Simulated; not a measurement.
# NaCl: a point defect seen from the nuclei (Cu on a Na site)

Aim: the field gradients at and around a point defect: Cu on a Na site in NaCl, cell charge 0. The cell is a supercell built from an entry of the Crystallography Open Database (COD). Planned: a single point, then a relaxation, then a check of hubbard.

Method: DFT, PBE, plane-wave PAW, default files, scalar-relativistic, as far as a step names no other.

## (1) The system as given

The structure is cubic, space group Pm-3m (No. 221). Conventional cell: a = 8.580 Å, b = 8.580 Å, c = 8.580 Å, α = 90.00°, β = 90.00°, γ = 90.00°. Cu (site symmetry m-3m) is surrounded by 8 Cl at 2.48 Å. Na (site symmetry 4mm) has 8 Cl at 2.48 Å as nearest neighbours. Around Na (site symmetry mm2) lie 8 Cl at 2.48 Å. Na (site symmetry 3m) has 8 Cl at 2.48 Å as nearest neighbours. Cl (site symmetry 3m) is surrounded by 7 Na at 2.48 Å and 1 Cu at 2.48 Å. Cl (site symmetry mm2) has 8 Na at 2.48 Å as nearest neighbours. Cl (site symmetry 4mm) is surrounded by 8 Na at 2.48 Å. Cl (site symmetry m-3m) has 8 Na at 2.48 Å as nearest neighbours.

As a file:

```xyz
54
Lattice="8.5800 0.0000 0.0000 0.0000 8.5800 0.0000 0.0000 0.0000 8.5800" Properties=species:S:1:pos:R:3 pbc="T T T"
Cu    0.0000    0.0000    0.0000
Na    0.0000    0.0000    2.8600
Na    0.0000    0.0000    5.7200
Na    0.0000    2.8600    0.0000
Na    0.0000    2.8600    2.8600
Na    0.0000    2.8600    5.7200
Na    0.0000    5.7200    0.0000
Na    0.0000    5.7200    2.8600
Na    0.0000    5.7200    5.7200
Na    2.8600    0.0000    0.0000
Na    2.8600    0.0000    2.8600
Na    2.8600    0.0000    5.7200
Na    2.8600    2.8600    0.0000
Na    2.8600    2.8600    2.8600
Na    2.8600    2.8600    5.7200
Na    2.8600    5.7200    0.0000
Na    2.8600    5.7200    2.8600
Na    2.8600    5.7200    5.7200
Na    5.7200    0.0000    0.0000
Na    5.7200    0.0000    2.8600
Na    5.7200    0.0000    5.7200
Na    5.7200    2.8600    0.0000
Na    5.7200    2.8600    2.8600
Na    5.7200    2.8600    5.7200
Na    5.7200    5.7200    0.0000
Na    5.7200    5.7200    2.8600
Na    5.7200    5.7200    5.7200
Cl    1.4300    1.4300    1.4300
Cl    1.4300    1.4300    4.2900
Cl    1.4300    1.4300    7.1500
Cl    1.4300    4.2900    1.4300
Cl    1.4300    4.2900    4.2900
Cl    1.4300    4.2900    7.1500
Cl    1.4300    7.1500    1.4300
Cl    1.4300    7.1500    4.2900
Cl    1.4300    7.1500    7.1500
Cl    4.2900    1.4300    1.4300
Cl    4.2900    1.4300    4.2900
Cl    4.2900    1.4300    7.1500
Cl    4.2900    4.2900    1.4300
Cl    4.2900    4.2900    4.2900
Cl    4.2900    4.2900    7.1500
Cl    4.2900    7.1500    1.4300
Cl    4.2900    7.1500    4.2900
Cl    4.2900    7.1500    7.1500
Cl    7.1500    1.4300    1.4300
Cl    7.1500    1.4300    4.2900
Cl    7.1500    1.4300    7.1500
Cl    7.1500    4.2900    1.4300
Cl    7.1500    4.2900    4.2900
Cl    7.1500    4.2900    7.1500
Cl    7.1500    7.1500    1.4300
Cl    7.1500    7.1500    4.2900
Cl    7.1500    7.1500    7.1500
```

Atom 1 of the input is the impurity.

## (2) Gradients at the starting positions

Input file input.yaml:

```yaml
crystal:
  lattice:
    - [8.58, 0.0, 0.0]
    - [0.0, 8.58, 0.0]
    - [0.0, 0.0, 8.58]
  atoms:
    - { symbol: Cu, position: [0.0, 0.0, 0.0] }
    - { symbol: Na, position: [0.0, 0.0, 0.3333333333] }
    - { symbol: Na, position: [0.0, 0.0, 0.6666666667] }
    - { symbol: Na, position: [0.0, 0.3333333333, 0.0] }
    - { symbol: Na, position: [0.0, 0.3333333333, 0.3333333333] }
    - { symbol: Na, position: [0.0, 0.3333333333, 0.6666666667] }
    - { symbol: Na, position: [0.0, 0.6666666667, 0.0] }
    - { symbol: Na, position: [0.0, 0.6666666667, 0.3333333333] }
    - { symbol: Na, position: [0.0, 0.6666666667, 0.6666666667] }
    - { symbol: Na, position: [0.3333333333, 0.0, 0.0] }
    - { symbol: Na, position: [0.3333333333, 0.0, 0.3333333333] }
    - { symbol: Na, position: [0.3333333333, 0.0, 0.6666666667] }
    - { symbol: Na, position: [0.3333333333, 0.3333333333, 0.0] }
    - { symbol: Na, position: [0.3333333333, 0.3333333333, 0.3333333333] }
    - { symbol: Na, position: [0.3333333333, 0.3333333333, 0.6666666667] }
    - { symbol: Na, position: [0.3333333333, 0.6666666667, 0.0] }
    - { symbol: Na, position: [0.3333333333, 0.6666666667, 0.3333333333] }
    - { symbol: Na, position: [0.3333333333, 0.6666666667, 0.6666666667] }
    - { symbol: Na, position: [0.6666666667, 0.0, 0.0] }
    - { symbol: Na, position: [0.6666666667, 0.0, 0.3333333333] }
    - { symbol: Na, position: [0.6666666667, 0.0, 0.6666666667] }
    - { symbol: Na, position: [0.6666666667, 0.3333333333, 0.0] }
    - { symbol: Na, position: [0.6666666667, 0.3333333333, 0.3333333333] }
    - { symbol: Na, position: [0.6666666667, 0.3333333333, 0.6666666667] }
    - { symbol: Na, position: [0.6666666667, 0.6666666667, 0.0] }
    - { symbol: Na, position: [0.6666666667, 0.6666666667, 0.3333333333] }
    - { symbol: Na, position: [0.6666666667, 0.6666666667, 0.6666666667] }
    - { symbol: Cl, position: [0.1666666667, 0.1666666667, 0.1666666667] }
    - { symbol: Cl, position: [0.1666666667, 0.1666666667, 0.5] }
    - { symbol: Cl, position: [0.1666666667, 0.1666666667, 0.8333333333] }
    - { symbol: Cl, position: [0.1666666667, 0.5, 0.1666666667] }
    - { symbol: Cl, position: [0.1666666667, 0.5, 0.5] }
    - { symbol: Cl, position: [0.1666666667, 0.5, 0.8333333333] }
    - { symbol: Cl, position: [0.1666666667, 0.8333333333, 0.1666666667] }
    - { symbol: Cl, position: [0.1666666667, 0.8333333333, 0.5] }
    - { symbol: Cl, position: [0.1666666667, 0.8333333333, 0.8333333333] }
    - { symbol: Cl, position: [0.5, 0.1666666667, 0.1666666667] }
    - { symbol: Cl, position: [0.5, 0.1666666667, 0.5] }
    - { symbol: Cl, position: [0.5, 0.1666666667, 0.8333333333] }
    - { symbol: Cl, position: [0.5, 0.5, 0.1666666667] }
    - { symbol: Cl, position: [0.5, 0.5, 0.5] }
    - { symbol: Cl, position: [0.5, 0.5, 0.8333333333] }
    - { symbol: Cl, position: [0.5, 0.8333333333, 0.1666666667] }
    - { symbol: Cl, position: [0.5, 0.8333333333, 0.5] }
    - { symbol: Cl, position: [0.5, 0.8333333333, 0.8333333333] }
    - { symbol: Cl, position: [0.8333333333, 0.1666666667, 0.1666666667] }
    - { symbol: Cl, position: [0.8333333333, 0.1666666667, 0.5] }
    - { symbol: Cl, position: [0.8333333333, 0.1666666667, 0.8333333333] }
    - { symbol: Cl, position: [0.8333333333, 0.5, 0.1666666667] }
    - { symbol: Cl, position: [0.8333333333, 0.5, 0.5] }
    - { symbol: Cl, position: [0.8333333333, 0.5, 0.8333333333] }
    - { symbol: Cl, position: [0.8333333333, 0.8333333333, 0.1666666667] }
    - { symbol: Cl, position: [0.8333333333, 0.8333333333, 0.5] }
    - { symbol: Cl, position: [0.8333333333, 0.8333333333, 0.8333333333] }
kpoints:
  mp_grid: { grid: [2, 2, 2] }
scf:
  occupations: { method: fermi_dirac, width: 0.01 }
hamiltonian:
  xc: pbe
  pseudopotentials: { kind: paw }
output:
  forces: true
  stress: true
  populations: true
  efg:
    quadrupole_moments_barn: { Cu: -0.22, Na: 0.104, Cl: -0.08112 }
    contact_densities: true
```

Started as:

```bash
$ dft run input.yaml --threads 1 --pin off --max-ram 3072MiB --backend cpu --events-out ev --progress --plain --runs-dir out
```

Standard output:

```text
Warning: RAYON_NUM_THREADS=1 ignored (pool sized by the plan → 1); use --threads N
Engine: dft, aarch64-unknown-linux-gnu
Pseudopotentials: kind: paw
Pseudopotential: Cu, paw, valence charge 19, recommended cutoff 420 eV (normal), Cu.paw
Pseudopotential: Na, paw, valence charge 9, recommended cutoff 420 eV (normal), Na.paw
Pseudopotential: Cl, paw, valence charge 7, recommended cutoff 420 eV (normal), Cl.paw
Functional definition: PBE
  parameter kappa = 0.804
  parameter beta = 0.06672455060314922
  exchange = pbe_x(kappa = kappa, mu = beta*pi^2/3)
  correlation = pbe_c(beta = beta)
Crystal: 54 atoms, lattice volume = 631.629 Å³
Basis set: ecut = 420 eV, 12293 PW (Γ), exchange–correlation on 120×120×120 points (8 copies of the dense FFT grid, shifted against one another)
Bands: 275, of which v1, the nominal top of the filled ones, is band 221 counted from 1 (220 counted from 0)
Symmetry: 48 space group operations
Space group: Pm-3m (ITA 221), of the structure as read, at distance tolerance 8.6e-5 Å
k-points: 4 of 8
Non-local potential: Cu, projectors of the file, l = 0: 3, l = 1: 2, l = 2: 3, l = 3: 1
Non-local potential: Na, projectors of the file, l = 0: 3, l = 1: 2, l = 2: 1
Non-local potential: Cl, projectors of the file, l = 0: 2, l = 1: 2, l = 2: 2
PAW form: soft (Blöchl's): semilocal exchange-correlation on the pseudo side does not see the compensation charge
PAW one-centre angular grid: Cu, 590 points (default); XC on 64 Gauss nodes
PAW one-centre angular grid: Na, 110 points (default); XC on 64 Gauss nodes
PAW one-centre angular grid: Cl, 110 points (default); XC on 64 Gauss nodes
Initial density: superposition of atomic densities (neutral atoms: chi_scale 0, normalization atom), corrected by the library's trained network
Initial wavefunctions: pseudopotential atomic-orbital guess
Functional: x = pbe(κ = 0.804, μ = 0.2195149727645171), c = pbe(β = 0.06672455060314922)
SCF iter   1: F=—  HF=-74444.966157 eV  |F-HF|=—  |Δ(HF+E_count)|=         —  Δρ=5.78e-3  dr2=2.40e-1  ethr=1.77e-3  ⟨swp⟩=6.5  Hψ=4280  notcnv=0  defer=72
preconditioner: auto → Resta (q_TF=auto, 2.571 Å⁻¹)  ε∞=2.9  [insulator: Δε(μ)=3.338 eV  Ē_g=21.092 eV  σ=0.010 eV  W_gap=1.00  n_scr=178 (ndim 8)  ℏωp=28.9 eV  f_vac=0.000  D(μ)=0.00/eV (n_scr^D=0)  ε∞_Penn≈2.9]
SCF iter   2: F=—  HF=-74444.915990 eV  |F-HF|=—  |Δ(HF+E_count)|=   5.02e-2  Δρ=4.25e-3  dr2=5.16e-2  ethr=5.43e-5  ⟨swp⟩=3.0  Hψ=2198  notcnv=0  defer=187
SCF iter   3: F=—  HF=-74444.891931 eV  |F-HF|=—  |Δ(HF+E_count)|=   2.41e-2  Δρ=1.31e-3  dr2=1.66e-2  ethr=1.17e-5  ⟨swp⟩=2.8  Hψ=2006  notcnv=0  defer=194
[... 2 lines left out ...]
SCF iter   6: F=—  HF=-74444.884139 eV  |F-HF|=—  |Δ(HF+E_count)|=   2.48e-3  Δρ=2.63e-5  dr2=4.68e-6  ethr=1.74e-8  ⟨swp⟩=2.0  Hψ=1790  notcnv=0  defer=194
SCF iter   7: F=—  HF=-74444.884139 eV  |F-HF|=—  |Δ(HF+E_count)|=   8.57e-8  Δρ=1.00e-5  dr2=5.08e-7  ethr=1.06e-9  ⟨swp⟩=2.0  Hψ=1325  notcnv=0  defer=194
SCF iter   8: F=-74444.884139 eV  HF=-74444.884139 eV  |F-HF|=7.70e-9  |Δ(HF+E_count)|=   2.49e-8  Δρ=2.15e-6  dr2=2.51e-8  ethr=2.26e-11  ⟨swp⟩=13.2  Hψ=6265  notcnv=0
SCF 1 converged in 8 iterations: F = -74444.884139 eV  dr2 = 2.51e-8
SCF converged after 8 iterations
Free energy (F): -74444.884139 eV
Harris-Foulkes:  -74444.884139 eV  (|F-HF|=7.70e-9)
Internal energy: -74444.884139 eV  (E = F + TS)
E sigma→0 (E₀):  -74444.884139 eV
Fermi energy:    12.535690 eV
--- Per-component energies (eV) ---
[... 14 lines left out ...]
--- Forces (eV/Å), atoms counted from 1 ---
  atom   1  Cu    -0.00000000     0.00000000    -0.00000000
  atom   2  Na    -0.00000000    -0.00000000    -0.07316450
  atom   3  Na    -0.00000000     0.00000000     0.07316450
  atom   4  Na    -0.00000000    -0.07316450     0.00000000
  atom   5  Na    -0.00000000     0.01121334     0.01121334
  atom   6  Na    -0.00000000     0.01121334    -0.01121334
[... 48 lines left out ...]
  max |Σ_I F_I| component: 1.39e-16 eV/Å
--- Stress (GPa, compression-positive) ---
       64.372117      -0.000000       0.000000
        0.000000      64.372117       0.000000
        0.000000       0.000000      64.372117
  P = ⅓ Tr σ = 64.3721 GPa (643.721 kbar)
--- PAW observables at the nuclei: V_zz in 10²¹ V/m², potentials from the cell's mean, atoms counted from 1 ---
  atom   1  Cu V_zz =    -0.000000   η = 0.0000   by run symmetry: forbidden   C_q = +0.0000 MHz
            electrostatic potential = -3758.340635 V   contact ρ = 147532.022554 e/Å³
  atom   2  Na V_zz =    -0.151295   η = 0.0000   by run symmetry: allowed   C_q = -0.3805 MHz
            electrostatic potential = -983.384410 V   contact ρ = 5905.598752 e/Å³
  atom   3  Na V_zz =    -0.151295   η = 0.0000   by run symmetry: allowed   C_q = -0.3805 MHz
            electrostatic potential = -983.384410 V   contact ρ = 5905.598752 e/Å³
  atom   4  Na V_zz =    -0.151295   η = 0.0000   by run symmetry: allowed   C_q = -0.3805 MHz
            electrostatic potential = -983.384410 V   contact ρ = 5905.598752 e/Å³
  atom   5  Na V_zz =    -0.028182   η = 0.0964   by run symmetry: allowed   C_q = -0.0709 MHz
            electrostatic potential = -983.348032 V   contact ρ = 5905.658050 e/Å³
  atom   6  Na V_zz =    -0.028182   η = 0.0964   by run symmetry: allowed   C_q = -0.0709 MHz
            electrostatic potential = -983.348032 V   contact ρ = 5905.658050 e/Å³
  atom   7  Na V_zz =    -0.151295   η = 0.0000   by run symmetry: allowed   C_q = -0.3805 MHz
            electrostatic potential = -983.384410 V   contact ρ = 5905.598752 e/Å³
  atom   8  Na V_zz =    -0.028182   η = 0.0964   by run symmetry: allowed   C_q = -0.0709 MHz
            electrostatic potential = -983.348032 V   contact ρ = 5905.658050 e/Å³
  atom   9  Na V_zz =    -0.028182   η = 0.0964   by run symmetry: allowed   C_q = -0.0709 MHz
            electrostatic potential = -983.348032 V   contact ρ = 5905.658050 e/Å³
  atom  10  Na V_zz =    -0.151295   η = 0.0000   by run symmetry: allowed   C_q = -0.3805 MHz
            electrostatic potential = -983.384410 V   contact ρ = 5905.598752 e/Å³
  atom  11  Na V_zz =    -0.028182   η = 0.0964   by run symmetry: allowed   C_q = -0.0709 MHz
            electrostatic potential = -983.348032 V   contact ρ = 5905.658050 e/Å³
  atom  12  Na V_zz =    -0.028182   η = 0.0964   by run symmetry: allowed   C_q = -0.0709 MHz
            electrostatic potential = -983.348032 V   contact ρ = 5905.658050 e/Å³
  atom  13  Na V_zz =    -0.028182   η = 0.0964   by run symmetry: allowed   C_q = -0.0709 MHz
            electrostatic potential = -983.348032 V   contact ρ = 5905.658050 e/Å³
  atom  14  Na V_zz =    +0.020393   η = 0.0000   by run symmetry: allowed   C_q = +0.0513 MHz
            electrostatic potential = -983.336643 V   contact ρ = 5905.668024 e/Å³
  atom  15  Na V_zz =    +0.020393   η = 0.0000   by run symmetry: allowed   C_q = +0.0513 MHz
            electrostatic potential = -983.336643 V   contact ρ = 5905.668024 e/Å³
  atom  16  Na V_zz =    -0.028182   η = 0.0964   by run symmetry: allowed   C_q = -0.0709 MHz
            electrostatic potential = -983.348032 V   contact ρ = 5905.658050 e/Å³
  atom  17  Na V_zz =    +0.020393   η = 0.0000   by run symmetry: allowed   C_q = +0.0513 MHz
            electrostatic potential = -983.336643 V   contact ρ = 5905.668024 e/Å³
  atom  18  Na V_zz =    +0.020393   η = 0.0000   by run symmetry: allowed   C_q = +0.0513 MHz
            electrostatic potential = -983.336643 V   contact ρ = 5905.668024 e/Å³
  atom  19  Na V_zz =    -0.151295   η = 0.0000   by run symmetry: allowed   C_q = -0.3805 MHz
            electrostatic potential = -983.384410 V   contact ρ = 5905.598752 e/Å³
  atom  20  Na V_zz =    -0.028182   η = 0.0964   by run symmetry: allowed   C_q = -0.0709 MHz
            electrostatic potential = -983.348032 V   contact ρ = 5905.658050 e/Å³
  atom  21  Na V_zz =    -0.028182   η = 0.0964   by run symmetry: allowed   C_q = -0.0709 MHz
            electrostatic potential = -983.348032 V   contact ρ = 5905.658050 e/Å³
  atom  22  Na V_zz =    -0.028182   η = 0.0964   by run symmetry: allowed   C_q = -0.0709 MHz
            electrostatic potential = -983.348032 V   contact ρ = 5905.658050 e/Å³
  atom  23  Na V_zz =    +0.020393   η = 0.0000   by run symmetry: allowed   C_q = +0.0513 MHz
            electrostatic potential = -983.336643 V   contact ρ = 5905.668024 e/Å³
  atom  24  Na V_zz =    +0.020393   η = 0.0000   by run symmetry: allowed   C_q = +0.0513 MHz
            electrostatic potential = -983.336643 V   contact ρ = 5905.668024 e/Å³
  atom  25  Na V_zz =    -0.028182   η = 0.0964   by run symmetry: allowed   C_q = -0.0709 MHz
            electrostatic potential = -983.348032 V   contact ρ = 5905.658050 e/Å³
  atom  26  Na V_zz =    +0.020393   η = 0.0000   by run symmetry: allowed   C_q = +0.0513 MHz
            electrostatic potential = -983.336643 V   contact ρ = 5905.668024 e/Å³
  atom  27  Na V_zz =    +0.020393   η = 0.0000   by run symmetry: allowed   C_q = +0.0513 MHz
            electrostatic potential = -983.336643 V   contact ρ = 5905.668024 e/Å³
  atom  28  Cl V_zz =    +3.318114   η = 0.0000   by run symmetry: allowed   C_q = -6.5084 MHz
            electrostatic potential = -1780.969462 V   contact ρ = 24093.337141 e/Å³
  atom  29  Cl V_zz =    +0.045471   η = 0.5648   by run symmetry: allowed   C_q = -0.0892 MHz
            electrostatic potential = -1781.109614 V   contact ρ = 24092.493879 e/Å³
  atom  30  Cl V_zz =    +3.318114   η = 0.0000   by run symmetry: allowed   C_q = -6.5084 MHz
            electrostatic potential = -1780.969462 V   contact ρ = 24093.337141 e/Å³
  atom  31  Cl V_zz =    +0.045471   η = 0.5648   by run symmetry: allowed   C_q = -0.0892 MHz
            electrostatic potential = -1781.109614 V   contact ρ = 24092.493879 e/Å³
  atom  32  Cl V_zz =    +0.000347   η = 0.0000   by run symmetry: allowed   C_q = -0.0007 MHz
            electrostatic potential = -1781.112970 V   contact ρ = 24092.495430 e/Å³
  atom  33  Cl V_zz =    +0.045471   η = 0.5648   by run symmetry: allowed   C_q = -0.0892 MHz
            electrostatic potential = -1781.109614 V   contact ρ = 24092.493879 e/Å³
  atom  34  Cl V_zz =    +3.318114   η = 0.0000   by run symmetry: allowed   C_q = -6.5084 MHz
            electrostatic potential = -1780.969462 V   contact ρ = 24093.337141 e/Å³
  atom  35  Cl V_zz =    +0.045471   η = 0.5648   by run symmetry: allowed   C_q = -0.0892 MHz
            electrostatic potential = -1781.109614 V   contact ρ = 24092.493879 e/Å³
  atom  36  Cl V_zz =    +3.318114   η = 0.0000   by run symmetry: allowed   C_q = -6.5084 MHz
            electrostatic potential = -1780.969462 V   contact ρ = 24093.337141 e/Å³
  atom  37  Cl V_zz =    +0.045471   η = 0.5648   by run symmetry: allowed   C_q = -0.0892 MHz
            electrostatic potential = -1781.109614 V   contact ρ = 24092.493879 e/Å³
  atom  38  Cl V_zz =    +0.000347   η = 0.0000   by run symmetry: allowed   C_q = -0.0007 MHz
            electrostatic potential = -1781.112970 V   contact ρ = 24092.495430 e/Å³
  atom  39  Cl V_zz =    +0.045471   η = 0.5648   by run symmetry: allowed   C_q = -0.0892 MHz
            electrostatic potential = -1781.109614 V   contact ρ = 24092.493879 e/Å³
  atom  40  Cl V_zz =    +0.000347   η = 0.0000   by run symmetry: allowed   C_q = -0.0007 MHz
            electrostatic potential = -1781.112970 V   contact ρ = 24092.495430 e/Å³
  atom  41  Cl V_zz =    -0.000000   η = 0.0000   by run symmetry: forbidden   C_q = +0.0000 MHz
            electrostatic potential = -1781.111818 V   contact ρ = 24092.497004 e/Å³
  atom  42  Cl V_zz =    +0.000347   η = 0.0000   by run symmetry: allowed   C_q = -0.0007 MHz
            electrostatic potential = -1781.112970 V   contact ρ = 24092.495430 e/Å³
  atom  43  Cl V_zz =    +0.045471   η = 0.5648   by run symmetry: allowed   C_q = -0.0892 MHz
            electrostatic potential = -1781.109614 V   contact ρ = 24092.493879 e/Å³
  atom  44  Cl V_zz =    +0.000347   η = 0.0000   by run symmetry: allowed   C_q = -0.0007 MHz
            electrostatic potential = -1781.112970 V   contact ρ = 24092.495430 e/Å³
  atom  45  Cl V_zz =    +0.045471   η = 0.5648   by run symmetry: allowed   C_q = -0.0892 MHz
            electrostatic potential = -1781.109614 V   contact ρ = 24092.493879 e/Å³
  atom  46  Cl V_zz =    +3.318114   η = 0.0000   by run symmetry: allowed   C_q = -6.5084 MHz
            electrostatic potential = -1780.969462 V   contact ρ = 24093.337141 e/Å³
  atom  47  Cl V_zz =    +0.045471   η = 0.5648   by run symmetry: allowed   C_q = -0.0892 MHz
            electrostatic potential = -1781.109614 V   contact ρ = 24092.493879 e/Å³
  atom  48  Cl V_zz =    +3.318114   η = 0.0000   by run symmetry: allowed   C_q = -6.5084 MHz
            electrostatic potential = -1780.969462 V   contact ρ = 24093.337141 e/Å³
  atom  49  Cl V_zz =    +0.045471   η = 0.5648   by run symmetry: allowed   C_q = -0.0892 MHz
            electrostatic potential = -1781.109614 V   contact ρ = 24092.493879 e/Å³
  atom  50  Cl V_zz =    +0.000347   η = 0.0000   by run symmetry: allowed   C_q = -0.0007 MHz
            electrostatic potential = -1781.112970 V   contact ρ = 24092.495430 e/Å³
  atom  51  Cl V_zz =    +0.045471   η = 0.5648   by run symmetry: allowed   C_q = -0.0892 MHz
            electrostatic potential = -1781.109614 V   contact ρ = 24092.493879 e/Å³
  atom  52  Cl V_zz =    +3.318114   η = 0.0000   by run symmetry: allowed   C_q = -6.5084 MHz
            electrostatic potential = -1780.969462 V   contact ρ = 24093.337141 e/Å³
  atom  53  Cl V_zz =    +0.045471   η = 0.5648   by run symmetry: allowed   C_q = -0.0892 MHz
            electrostatic potential = -1781.109614 V   contact ρ = 24092.493879 e/Å³
  atom  54  Cl V_zz =    +3.318114   η = 0.0000   by run symmetry: allowed   C_q = -6.5084 MHz
            electrostatic potential = -1780.969462 V   contact ρ = 24093.337141 e/Å³
--- Band table (eV) ---
[... 4 lines left out ...]
--- Löwdin populations: 54 sites ---
  site symbol       q [e]
[... 54 lines left out ...]
  spilling = 0.004270 (of n_electrons = 442.000000)
```

Run time: 80 s. Hardware: 1 thread of Arm Neoverse V2, shared host; peak memory 1.3 GiB.

At the end: gap on the mesh 3.05 eV, largest force 0.371 eV/Å, pressure 64.4 GPa.

Like atoms gathered into sites:

```
site              atoms  distance from the defect (Å)  V_zz (10²¹ V/m²)     η      C_Q (MHz)
  Cu                  1                          0.00              0.00     –       0 (⁶³Cu)
Cl28  28, 30, 34, 36, …                          2.48              3.32  0.00   -6.51 (³⁵Cl)
 Na2      2, 3, 4, 7, …                          2.86             -0.15  0.00  -0.380 (²³Na)
 Na5      5, 6, 8, 9, …                          4.04            -0.028  0.10  -0.071 (²³Na)
Cl29  29, 31, 33, 35, …                          4.74             0.045  0.56  -0.089 (³⁵Cl)
Na14  14, 15, 17, 18, …                          4.95             0.020  0.00   0.051 (²³Na)
Cl32  32, 38, 40, 42, …                          6.23             <0.01     –      ≈0 (³⁵Cl)
Cl41                 41                          7.43              0.00     –       0 (³⁵Cl)
```

V_zz is the principal component of the electric field gradient with the largest magnitude, η = (V_xx − V_yy)/V_zz and C_Q = eQV_zz/h. Nuclear quadrupole moments: year-2017 set (Pyykkö).

Direction of the V_zz axis (Cartesian unit vector):

| site | atom | x | y | z |
| --- | --- | --- | --- | --- |
| Na2 | 2 | 0.00 | 0.00 | 1.00 |
| Cl28 | 28 | 0.58 | 0.58 | 0.58 |
| Cl29 | 29 | 0.00 | 0.00 | 1.00 |

[end of part 1 of 3]
